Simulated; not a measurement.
# GaAs− (doublet): PBE, r2SCAN, PBE0, B3LYP, wB97M-V, B2PLYP, RPA-PBE over vertical spin and charge gaps, aug-cc-pVTZ

How well do these functionals follow the top wave-function level for GaAs− (doublet) over vertical spin and charge gaps?

Program: an electronic-structure code, Gaussian basis. Level of theory: aug-cc-pVTZ, all electrons in the functionals, frozen cores in the correlation of double hybrids and RPA. These are calculated values, not measurements.

Plan: PBE, r2SCAN, PBE0, B3LYP, wB97M-V, B2PLYP, RPA-PBE, at charge -1, doublet; charge -1, quartet; charge 0, singlet; charge 0, triplet.

5 further runs of the same task are left out: 5 set aside as unsound or not needed. Runs told in other sessions of the task aren't counted.

## 1. The geometry

The geometry is a PBE0/def2-TZVPD stationary point (not a proven minimum). No spin-orbit coupling is included. The filled d shell of Ga, As may be among the frozen orbitals whatever the setting's name suggests.

2 atoms, charge -1, spin multiplicity 2.

Atoms are counted from 1 here; the program's logs count them from 0.

Bond lengths: Ga1–As2 2.222 Å.

As a file:

```xyz
2
AsGa
Ga    0.0000    0.0000    0.0000
As    0.0000    0.0000    2.2223
```

No dispersion term is added; wB97M-V holds VV10 nonlocal correlation. B3LYP takes the VWN-RPA correlation.

The geometry shown and the zero of energy belong to the point charge -1, doublet. The yardstick, UCCSD(T), and other wave-function levels (R restricted, U unrestricted, valence and pair active spaces) come from earlier runs.

## 2. PBE, charge -1, doublet

The input, in.yaml:

```yaml
crystal:
  periodic: [false, false, false]
  atoms:
    - {symbol: Ga, position_ang: [0.000000, 0.000000, 0.000000]}
    - {symbol: As, position_ang: [0.000000, 0.000000, 2.222300]}
basis:
  gaussian: {orbitals: aug-cc-pVTZ}
total_charge: -1
magnetization: {spin_polarized: true, initial_magnetization: 1}
hamiltonian: {xc: {name: PBE}}
output: {orbitals: {seedname: orbitals}}
```

The run is started by

```bash
$ dft run in.yaml --threads 2 --pin off --events-out ev --progress --plain --max-ram 16896MiB --backend cuda --devices 0, --max-vram 18GiB
```

What it wrote, cut to the lines that bear on the results:

```text
Functional definition: PBE
  name "PBE"
  cite "Perdew, Burke & Ernzerhof, Phys. Rev. Lett. 77, 3865 (1996) doi:10.1103/PhysRevLett.77.3865"
  parent pbe
[...]
854 factors; their error is unknown
[...]
mean field -113205.22212034 eV, -4160.2151796670 hartree, gradient 6.6e-6 eV, S^2 0.754406; 12 other end points of the search recorded, 0 dependent functions left out
reference -113205.22215742 eV, -4160.2151810297 hartree; 33, 32 occupied and 85, 86 virtual orbitals, 854 factors
Total energy: -113205.22215742 eV, -4160.2151810297 hartree
```

Wall time 4.3 s (1 × H100 (card shared with other runs) with 2 threads of AMD EPYC 7R13, shared host); peak host memory 0.82 GiB.

From the report: ⟨S²⟩ of the determinant 0.754 (pure doublet: 0.75).

## 3. PBE, charge -1, quartet

in.yaml, as its differences from that of step 2:

```diff
@@ -8,3 +8,3 @@
 total_charge: -1
-magnetization: {spin_polarized: true, initial_magnetization: 1}
+magnetization: {spin_polarized: true, initial_magnetization: 3}
 hamiltonian: {xc: {name: PBE}}
```

Same command.

What it wrote, cut to the lines that bear on the results:

```text
Functional definition: PBE
  name "PBE"
  cite "Perdew, Burke & Ernzerhof, Phys. Rev. Lett. 77, 3865 (1996) doi:10.1103/PhysRevLett.77.3865"
  parent pbe
[...]
854 factors; their error is unknown
[...]
mean field -113203.29647080 eV, -4160.1444133516 hartree, gradient 5.8e-6 eV, S^2 3.755241; 14 other end points of the search recorded, 0 dependent functions left out
reference -113203.29650746 eV, -4160.1444146989 hartree; 34, 31 occupied and 84, 87 virtual orbitals, 854 factors
Total energy: -113203.29650746 eV, -4160.1444146989 hartree
```

Run time: 6.5 s. Hardware: 1 × H100 (card shared with other runs) with 2 threads of AMD EPYC 7R13, shared host; peak host memory 0.82 GiB.

From the report: ⟨S²⟩ of the determinant 3.755 (pure quartet: 3.75).

From charge -1, doublet: +44.4 kcal/mol.

## 4. PBE, charge 0, singlet

in.yaml, as its differences from that of step 3:

```diff
@@ -7,4 +7,3 @@
   gaussian: {orbitals: aug-cc-pVTZ}
-total_charge: -1
-magnetization: {spin_polarized: true, initial_magnetization: 3}
+magnetization: {spin_polarized: true, initial_magnetization: 0}
 hamiltonian: {xc: {name: PBE}}
```

The run is started by

```bash
$ dft run in.yaml --threads 1 --pin off --events-out ev --progress --plain --max-ram 2816MiB --backend cpu
```

What it wrote, cut to the lines that bear on the results:

```text
Functional definition: PBE
  name "PBE"
  cite "Perdew, Burke & Ernzerhof, Phys. Rev. Lett. 77, 3865 (1996) doi:10.1103/PhysRevLett.77.3865"
  parent pbe
[...]
854 factors; their error is unknown
[...]
mean field -113202.92645220 eV, -4160.1308154191 hartree, gradient 2.0e-6 eV, S^2 1.009833; 16 other end points of the search recorded, 0 dependent functions left out
reference -113202.92649445 eV, -4160.1308169715 hartree; 32, 32 occupied and 86, 86 virtual orbitals, 854 factors
Total energy: -113202.92649445 eV, -4160.1308169715 hartree
```

It took 44 s on 1 thread of AMD EPYC 7R13, shared host; peak memory 0.33 GiB.

From the report: ⟨S²⟩ of the determinant 1.010 (pure singlet: 0.00). The determinant of PBE (⟨S²⟩ 1.01) is far from a pure spin state, so its energy mixes those of several spin states; that is harmless only where they are near-degenerate.

From charge -1, doublet: +52.9 kcal/mol.

## 5. PBE, charge 0, triplet

in.yaml, as its differences from that of step 4:

```diff
@@ -7,3 +7,3 @@
   gaussian: {orbitals: aug-cc-pVTZ}
-magnetization: {spin_polarized: true, initial_magnetization: 0}
+magnetization: {spin_polarized: true, initial_magnetization: 2}
 hamiltonian: {xc: {name: PBE}}
```

The run is started by

```bash
$ dft run in.yaml --threads 2 --pin off --events-out ev --progress --plain --max-ram 16896MiB --backend cuda --devices 0, --max-vram 18GiB
```

What it wrote, cut to the lines that bear on the results:

```text
Functional definition: PBE
  name "PBE"
  cite "Perdew, Burke & Ernzerhof, Phys. Rev. Lett. 77, 3865 (1996) doi:10.1103/PhysRevLett.77.3865"
  parent pbe
[...]
854 factors; their error is unknown
[...]
mean field -113203.10247202 eV, -4160.1372840280 hartree, gradient 1.3e-5 eV, S^2 2.004881; 6 other end points of the search recorded, 0 dependent functions left out
reference -113203.10251516 eV, -4160.1372856134 hartree; 33, 31 occupied and 85, 87 virtual orbitals, 854 factors
Total energy: -113203.10251516 eV, -4160.1372856134 hartree
```

Wall time 2.7 s (1 × H100 (card shared with other runs) with 2 threads of AMD EPYC 7R13, shared host); peak host memory 0.81 GiB.

From the report: ⟨S²⟩ of the determinant 2.005 (pure triplet: 2.00).

From charge -1, doublet: +48.9 kcal/mol.

## 6. r2SCAN, charge -1, doublet

The input, in.yaml:

```yaml
crystal:
  periodic: [false, false, false]
  atoms:
    - {symbol: Ga, position_ang: [0.000000, 0.000000, 0.000000]}
    - {symbol: As, position_ang: [0.000000, 0.000000, 2.222300]}
basis:
  gaussian: {orbitals: aug-cc-pVTZ}
total_charge: -1
magnetization: {spin_polarized: true, initial_magnetization: 1}
hamiltonian: {xc: {name: r2SCAN}}
output: {forces: true}
```

Launched as before.

What it wrote, cut to the lines that bear on the results:

```text
Functional definition: r2SCAN
  name "r2SCAN"
  cite "Furness, Kaplan, Ning, Perdew & Sun, J. Phys. Chem. Lett. 11, 8208 (2020) doi:10.1021/acs.jpclett.0c02405"
  cite "Furness, Kaplan, Ning, Perdew & Sun, J. Phys. Chem. Lett. 11, 9248 (2020) doi:10.1021/acs.jpclett.0c03077"
  parent r2scan
[...]
854 factors; their error is unknown
[...]
mean field -113221.61756213 eV, -4160.8177010396 hartree, gradient 2.4e-6 eV, S^2 0.761464; 7 other end points of the search recorded, 0 dependent functions left out
[...]
reference -113221.61761379 eV, -4160.8177029379 hartree; 33, 32 occupied and 85, 86 virtual orbitals, 854 factors
Total energy: -113221.61761379 eV, -4160.8177029379 hartree
Atom 0 at     0.000000     0.000000     0.000000 Å, force    -0.000000     0.000000     0.003256 eV/Å
Atom 1 at     0.000000     0.000000     2.222300 Å, force     0.000000    -0.000000    -0.003256 eV/Å
Dipole moment:     0.000000     0.000000    -0.349041 e Å
```

Run time: 4 s. Hardware: 1 × H100 (card shared with other runs) with 2 threads of AMD EPYC 7R13, shared host; peak host memory 0.85 GiB.

From the report: ⟨S²⟩ of the determinant 0.761 (pure doublet: 0.75).

## 7. r2SCAN, charge -1, quartet

in.yaml, as its differences from that of step 6:

```diff
@@ -8,4 +8,3 @@
 total_charge: -1
-magnetization: {spin_polarized: true, initial_magnetization: 1}
+magnetization: {spin_polarized: true, initial_magnetization: 3}
 hamiltonian: {xc: {name: r2SCAN}}
-output: {forces: true}
```

The command is unchanged.

What it wrote, cut to the lines that bear on the results:

```text
Functional definition: r2SCAN
  name "r2SCAN"
  cite "Furness, Kaplan, Ning, Perdew & Sun, J. Phys. Chem. Lett. 11, 8208 (2020) doi:10.1021/acs.jpclett.0c02405"
  cite "Furness, Kaplan, Ning, Perdew & Sun, J. Phys. Chem. Lett. 11, 9248 (2020) doi:10.1021/acs.jpclett.0c03077"
  parent r2scan
[...]
854 factors; their error is unknown
[...]
mean field -113219.78297239 eV, -4160.7502811101 hartree, gradient 5.5e-6 eV, S^2 3.763223; 18 other end points of the search recorded, 0 dependent functions left out
reference -113219.78302890 eV, -4160.7502831868 hartree; 34, 31 occupied and 84, 87 virtual orbitals, 854 factors
Total energy: -113219.78302890 eV, -4160.7502831868 hartree
```

It took 9 s on 1 × H100 (card shared with other runs) with 2 threads of AMD EPYC 7R13, shared host; peak host memory 0.85 GiB.

From the report: ⟨S²⟩ of the determinant 3.763 (pure quartet: 3.75).

From charge -1, doublet: +42.3 kcal/mol.

## 8. r2SCAN, charge 0, singlet

in.yaml, as its differences from that of step 7:

```diff
@@ -7,4 +7,4 @@
   gaussian: {orbitals: aug-cc-pVTZ}
-total_charge: -1
-magnetization: {spin_polarized: true, initial_magnetization: 3}
+magnetization: {spin_polarized: true, initial_magnetization: 0}
 hamiltonian: {xc: {name: r2SCAN}}
+output: {forces: true}
```

The run is started by

```bash
$ dft run in.yaml --threads 1 --pin off --events-out ev --progress --plain --max-ram 2816MiB --backend cpu
```

What it wrote, cut to the lines that bear on the results:

```text
Functional definition: r2SCAN
  name "r2SCAN"
  cite "Furness, Kaplan, Ning, Perdew & Sun, J. Phys. Chem. Lett. 11, 8208 (2020) doi:10.1021/acs.jpclett.0c02405"
  cite "Furness, Kaplan, Ning, Perdew & Sun, J. Phys. Chem. Lett. 11, 9248 (2020) doi:10.1021/acs.jpclett.0c03077"
  parent r2scan
[...]
854 factors; their error is unknown
[...]
mean field -113219.36786680 eV, -4160.7350262609 hartree, gradient 1.8e-6 eV, S^2 1.020574; 17 other end points of the search recorded, 0 dependent functions left out
[...]
reference -113219.36788708 eV, -4160.7350270064 hartree; 32, 32 occupied and 86, 86 virtual orbitals, 854 factors
Total energy: -113219.36788708 eV, -4160.7350270064 hartree
Atom 0 at     0.000000     0.000000     0.000000 Å, force    -0.000000     0.000000    -1.031495 eV/Å
Atom 1 at     0.000000     0.000000     2.222300 Å, force     0.000000    -0.000000     1.031495 eV/Å
Dipole moment:     0.000000     0.000000    -0.364851 e Å
```

Run time: 93 s. Hardware: 1 thread of AMD EPYC 7R13, shared host; peak memory 0.39 GiB.

From the report: ⟨S²⟩ of the determinant 1.021 (pure singlet: 0.00). The determinant of r2SCAN (⟨S²⟩ 1.02) is far from a pure spin state, so its energy mixes those of several spin states; that is harmless only where they are near-degenerate.

From charge -1, doublet: +51.9 kcal/mol.

## 9. r2SCAN, charge 0, triplet

in.yaml, as its differences from that of step 8:

```diff
@@ -7,3 +7,3 @@
   gaussian: {orbitals: aug-cc-pVTZ}
-magnetization: {spin_polarized: true, initial_magnetization: 0}
+magnetization: {spin_polarized: true, initial_magnetization: 2}
 hamiltonian: {xc: {name: r2SCAN}}
```

The run is started by

```bash
$ dft run in.yaml --threads 2 --pin off --events-out ev --progress --plain --max-ram 16896MiB --backend cuda --devices 0, --max-vram 18GiB
```

What it wrote, cut to the lines that bear on the results:

```text
Functional definition: r2SCAN
  name "r2SCAN"
  cite "Furness, Kaplan, Ning, Perdew & Sun, J. Phys. Chem. Lett. 11, 8208 (2020) doi:10.1021/acs.jpclett.0c02405"
  cite "Furness, Kaplan, Ning, Perdew & Sun, J. Phys. Chem. Lett. 11, 9248 (2020) doi:10.1021/acs.jpclett.0c03077"
  parent r2scan
[...]
854 factors; their error is unknown
[...]
mean field -113219.51925383 eV, -4160.7405896317 hartree, gradient 2.9e-6 eV, S^2 2.013995; 6 other end points of the search recorded, 0 dependent functions left out
[...]
reference -113219.51927435 eV, -4160.7405903860 hartree; 33, 31 occupied and 85, 87 virtual orbitals, 854 factors
Total energy: -113219.51927435 eV, -4160.7405903860 hartree
Atom 0 at     0.000000     0.000000     0.000000 Å, force    -0.000000     0.000000    -1.141675 eV/Å
Atom 1 at     0.000000     0.000000     2.222300 Å, force     0.000000    -0.000000     1.141675 eV/Å
Dipole moment:     0.000000     0.000000    -0.355054 e Å
```

Wall time 2.9 s (1 × H100 (card shared with other runs) with 2 threads of AMD EPYC 7R13, shared host); peak host memory 0.84 GiB.

From the report: ⟨S²⟩ of the determinant 2.014 (pure triplet: 2.00).

From charge -1, doublet: +48.4 kcal/mol.

## 10. PBE0, charge -1, doublet

The input, in.yaml:

```yaml
crystal:
  periodic: [false, false, false]
  atoms:
    - {symbol: Ga, position_ang: [0.000000, 0.000000, 0.000000]}
    - {symbol: As, position_ang: [0.000000, 0.000000, 2.222300]}
basis:
  gaussian: {orbitals: aug-cc-pVTZ}
total_charge: -1
magnetization: {spin_polarized: true, initial_magnetization: 1}
hamiltonian: {xc: {name: PBE0}}
output: {forces: true, orbitals: {seedname: orbitals}}
```

The command is unchanged.

What it wrote, cut to the lines that bear on the results:

```text
Functional definition: PBE0
  name "PBE0"
  cite "Adamo & Barone, J. Chem. Phys. 110, 6158 (1999) doi:10.1063/1.478522"
  cite "Perdew, Burke & Ernzerhof, Phys. Rev. Lett. 77, 3865 (1996) doi:10.1103/PhysRevLett.77.3865"
  parent pbe
[...]
762 factors; integrals over basis functions are off by at most 1.1e-3 eV
[...]
mean field -113207.85873493 eV, -4160.3120734658 hartree, gradient 2.4e-6 eV, S^2 0.758425; 6 other end points of the search recorded, 0 dependent functions left out
[...]
reference -113207.85876414 eV, -4160.3120745393 hartree; 33, 32 occupied and 85, 86 virtual orbitals, 762 factors
Total energy: -113207.85876414 eV, -4160.3120745393 hartree
Atom 0 at     0.000000     0.000000     0.000000 Å, force    -0.000000     0.000000    -0.142317 eV/Å
Atom 1 at     0.000000     0.000000     2.222300 Å, force     0.000000    -0.000000     0.142317 eV/Å
Dipole moment:     0.000000     0.000000    -0.388826 e Å
```

It took 4.5 s on 1 × H100 (card shared with other runs) with 2 threads of AMD EPYC 7R13, shared host; peak host memory 0.81 GiB.

From the report: ⟨S²⟩ of the determinant 0.758 (pure doublet: 0.75).

## 11. PBE0, charge -1, quartet

in.yaml, as its differences from that of step 10:

```diff
@@ -8,4 +8,4 @@
 total_charge: -1
-magnetization: {spin_polarized: true, initial_magnetization: 1}
+magnetization: {spin_polarized: true, initial_magnetization: 3}
 hamiltonian: {xc: {name: PBE0}}
-output: {forces: true, orbitals: {seedname: orbitals}}
+output: {orbitals: {seedname: orbitals}}
```

Launched as before.

What it wrote, cut to the lines that bear on the results:

```text
Functional definition: PBE0
  name "PBE0"
  cite "Adamo & Barone, J. Chem. Phys. 110, 6158 (1999) doi:10.1063/1.478522"
  cite "Perdew, Burke & Ernzerhof, Phys. Rev. Lett. 77, 3865 (1996) doi:10.1103/PhysRevLett.77.3865"
  parent pbe
[...]
762 factors; integrals over basis functions are off by at most 1.1e-3 eV
[...]
mean field -113206.06186960 eV, -4160.2460398832 hartree, gradient 6.6e-6 eV, S^2 3.758529; 12 other end points of the search recorded, 0 dependent functions left out
reference -113206.06189845 eV, -4160.2460409434 hartree; 34, 31 occupied and 84, 87 virtual orbitals, 762 factors
Total energy: -113206.06189845 eV, -4160.2460409434 hartree
```

Run time: 6 s. Hardware: 1 × H100 (card shared with other runs) with 2 threads of AMD EPYC 7R13, shared host; peak host memory 0.82 GiB.

From the report: ⟨S²⟩ of the determinant 3.759 (pure quartet: 3.75).

From charge -1, doublet: +41.4 kcal/mol.

## 12. PBE0, charge 0, singlet

The input, in.yaml:

```yaml
crystal:
  periodic: [false, false, false]
  atoms:
    - {symbol: Ga, position_ang: [0.000000, 0.000000, 0.000000]}
    - {symbol: As, position_ang: [0.000000, 0.000000, 2.222300]}
basis:
  gaussian: {orbitals: aug-cc-pVTZ}
magnetization: {spin_polarized: true, initial_magnetization: 0}
hamiltonian: {xc: {name: PBE0}}
output: {forces: true, orbitals: {seedname: orbitals}}
```

The run is started by

```bash
$ dft run in.yaml --threads 1 --pin off --events-out ev --progress --plain --max-ram 2816MiB --backend cpu
```

What it wrote, cut to the lines that bear on the results:

```text
Functional definition: PBE0
  name "PBE0"
  cite "Adamo & Barone, J. Chem. Phys. 110, 6158 (1999) doi:10.1063/1.478522"
  cite "Perdew, Burke & Ernzerhof, Phys. Rev. Lett. 77, 3865 (1996) doi:10.1103/PhysRevLett.77.3865"
  parent pbe
[...]
762 factors; integrals over basis functions are off by at most 1.1e-3 eV
[...]
mean field -113205.66630365 eV, -4160.2315031024 hartree, gradient 3.0e-6 eV, S^2 1.016504; 13 other end points of the search recorded, 0 dependent functions left out
[...]
reference -113205.66633318 eV, -4160.2315041876 hartree; 32, 32 occupied and 86, 86 virtual orbitals, 762 factors
Total energy: -113205.66633318 eV, -4160.2315041876 hartree
Atom 0 at     0.000000     0.000000     0.000000 Å, force     0.000000    -0.000000    -1.204186 eV/Å
Atom 1 at     0.000000     0.000000     2.222300 Å, force    -0.000000     0.000000     1.204186 eV/Å
Dipole moment:     0.000000     0.000000    -0.397202 e Å
```

Run time: 51 s. Hardware: 1 thread of AMD EPYC 7R13, shared host; peak memory 0.42 GiB.

From the report: ⟨S²⟩ of the determinant 1.017 (pure singlet: 0.00). The determinant of PBE0 (⟨S²⟩ 1.02) is far from a pure spin state, so its energy mixes those of several spin states; that is harmless only where they are near-degenerate.

From charge -1, doublet: +50.6 kcal/mol.

Orbitals, density, ELF and potential are computed afterwards from the orbital file.

Frontier orbitals at PBE0/aug-cc-pVTZ (alpha spin), with the share of their density that lies nearest to each atom:

```tsv
orbital	energy (eV)	lies on
HOMO	-6.06	As2 80 %; Ga1 20 %
LUMO	-3.79	Ga1 54 %; As2 46 %
```

ELF in a plane through or near 2 of the atoms.

Values, 10 rows by 14 columns:
```
0.00 0.00 0.00 0.01 0.01 0.01 0.02 0.04 0.06 0.06 0.03 0.01 0.00 0.00
0.00 0.02 0.11 0.23 0.20 0.13 0.11 0.16 0.29 0.33 0.25 0.10 0.03 0.00
0.01 0.21 0.54 0.60 0.45 0.30 0.26 0.33 0.51 0.59 0.52 0.31 0.12 0.01
0.06 0.73 0.86 0.65 0.24 0.19 0.31 0.54 0.52 0.50 0.71 0.63 0.38 0.06
0.22 0.90 0.90 0.37 0.49 0.61 0.16 0.52 0.36 0.59 0.27 0.77 0.59 0.13
0.27 0.91 0.90 0.32 0.71 0.49 0.21 0.46 0.64 0.51 0.21 0.78 0.62 0.15
0.13 0.85 0.89 0.50 0.21 0.25 0.20 0.57 0.24 0.24 0.52 0.72 0.50 0.09
0.02 0.49 0.77 0.71 0.43 0.30 0.34 0.45 0.61 0.68 0.67 0.48 0.24 0.03
0.00 0.11 0.38 0.49 0.39 0.25 0.21 0.27 0.44 0.51 0.43 0.23 0.08 0.01
0.00 0.00 0.02 0.05 0.06 0.05 0.05 0.09 0.15 0.16 0.10 0.03 0.01 0.00
```
The map spans 7.4 Å across and 5.2 Å up, centred on the molecule. Atoms in the plane (x, y in Å): Ga1 (-1.1, 0.0), As2 (1.1, 0.0).

On the surface of density 0.002 e/bohr³ the electrostatic potential runs from -0.85 V near As2 to 1.71 V near Ga1.

The spin density lies nearest to As2 61 %; Ga1 39 % (beta excess).

## 13. PBE0, charge 0, triplet

in.yaml, as its differences from that of step 12:

```diff
@@ -7,3 +7,3 @@
   gaussian: {orbitals: aug-cc-pVTZ}
-magnetization: {spin_polarized: true, initial_magnetization: 0}
+magnetization: {spin_polarized: true, initial_magnetization: 2}
 hamiltonian: {xc: {name: PBE0}}
```

The run is started by

```bash
$ dft run in.yaml --threads 2 --pin off --events-out ev --progress --plain --max-ram 16896MiB --backend cuda --devices 0, --max-vram 18GiB
```

What it wrote, cut to the lines that bear on the results:

```text
Functional definition: PBE0
  name "PBE0"
  cite "Adamo & Barone, J. Chem. Phys. 110, 6158 (1999) doi:10.1063/1.478522"
  cite "Perdew, Burke & Ernzerhof, Phys. Rev. Lett. 77, 3865 (1996) doi:10.1103/PhysRevLett.77.3865"
  parent pbe
[...]
762 factors; integrals over basis functions are off by at most 1.1e-3 eV
[...]
mean field -113205.83728702 eV, -4160.2377866256 hartree, gradient 1.2e-5 eV, S^2 2.009271; 1 other end points of the search recorded, 0 dependent functions left out
[...]
reference -113205.83731719 eV, -4160.2377877342 hartree; 33, 31 occupied and 85, 87 virtual orbitals, 762 factors
Total energy: -113205.83731719 eV, -4160.2377877342 hartree
Atom 0 at     0.000000     0.000000     0.000000 Å, force     0.000000     0.000000    -1.329616 eV/Å
Atom 1 at     0.000000     0.000000     2.222300 Å, force    -0.000000     0.000000     1.329616 eV/Å
Dipole moment:     0.000000     0.000000    -0.378894 e Å
```

Wall time 1.8 s (1 × H100 (card shared with other runs) with 2 threads of AMD EPYC 7R13, shared host); peak host memory 0.81 GiB.

From the report: ⟨S²⟩ of the determinant 2.009 (pure triplet: 2.00).

From charge -1, doublet: +46.6 kcal/mol.

## 14. B3LYP, charge -1, doublet

The input, in.yaml:

```yaml
crystal:
  periodic: [false, false, false]
  atoms:
    - {symbol: Ga, position_ang: [0.000000, 0.000000, 0.000000]}
    - {symbol: As, position_ang: [0.000000, 0.000000, 2.222300]}
basis:
  gaussian: {orbitals: aug-cc-pVTZ}
total_charge: -1
magnetization: {spin_polarized: true, initial_magnetization: 1}
hamiltonian: {xc: {name: B3LYP}}
```

Same command.

What it wrote, cut to the lines that bear on the results:

```text
Functional definition: B3LYP
  name "B3LYP"
  cite "Stephens, Devlin, Chabalowski & Frisch, J. Phys. Chem. 98, 11623 (1994) doi:10.1021/j100096a001"
  cite "Becke, Phys. Rev. A 38, 3098 (1988) doi:10.1103/PhysRevA.38.3098"
  cite "Lee, Yang & Parr, Phys. Rev. B 37, 785 (1988) doi:10.1103/PhysRevB.37.785"
  cite "Vosko, Wilk & Nusair, Can. J. Phys. 58, 1200 (1980) doi:10.1139/p80-159"
[...]
762 factors; integrals over basis functions are off by at most 1.1e-3 eV
[...]
mean field -113224.75318254 eV, -4160.9329329643 hartree, gradient 1.4e-6 eV, S^2 0.755309; 6 other end points of the search recorded, 0 dependent functions left out
reference -113224.75335449 eV, -4160.9329392833 hartree; 33, 32 occupied and 85, 86 virtual orbitals, 762 factors
Total energy: -113224.75335449 eV, -4160.9329392833 hartree
```

Wall time 5.5 s (1 × H100 (card shared with other runs) with 2 threads of AMD EPYC 7R13, shared host); peak host memory 0.82 GiB.

From the report: ⟨S²⟩ of the determinant 0.755 (pure doublet: 0.75).

(Part 1 of 3 ends here.)
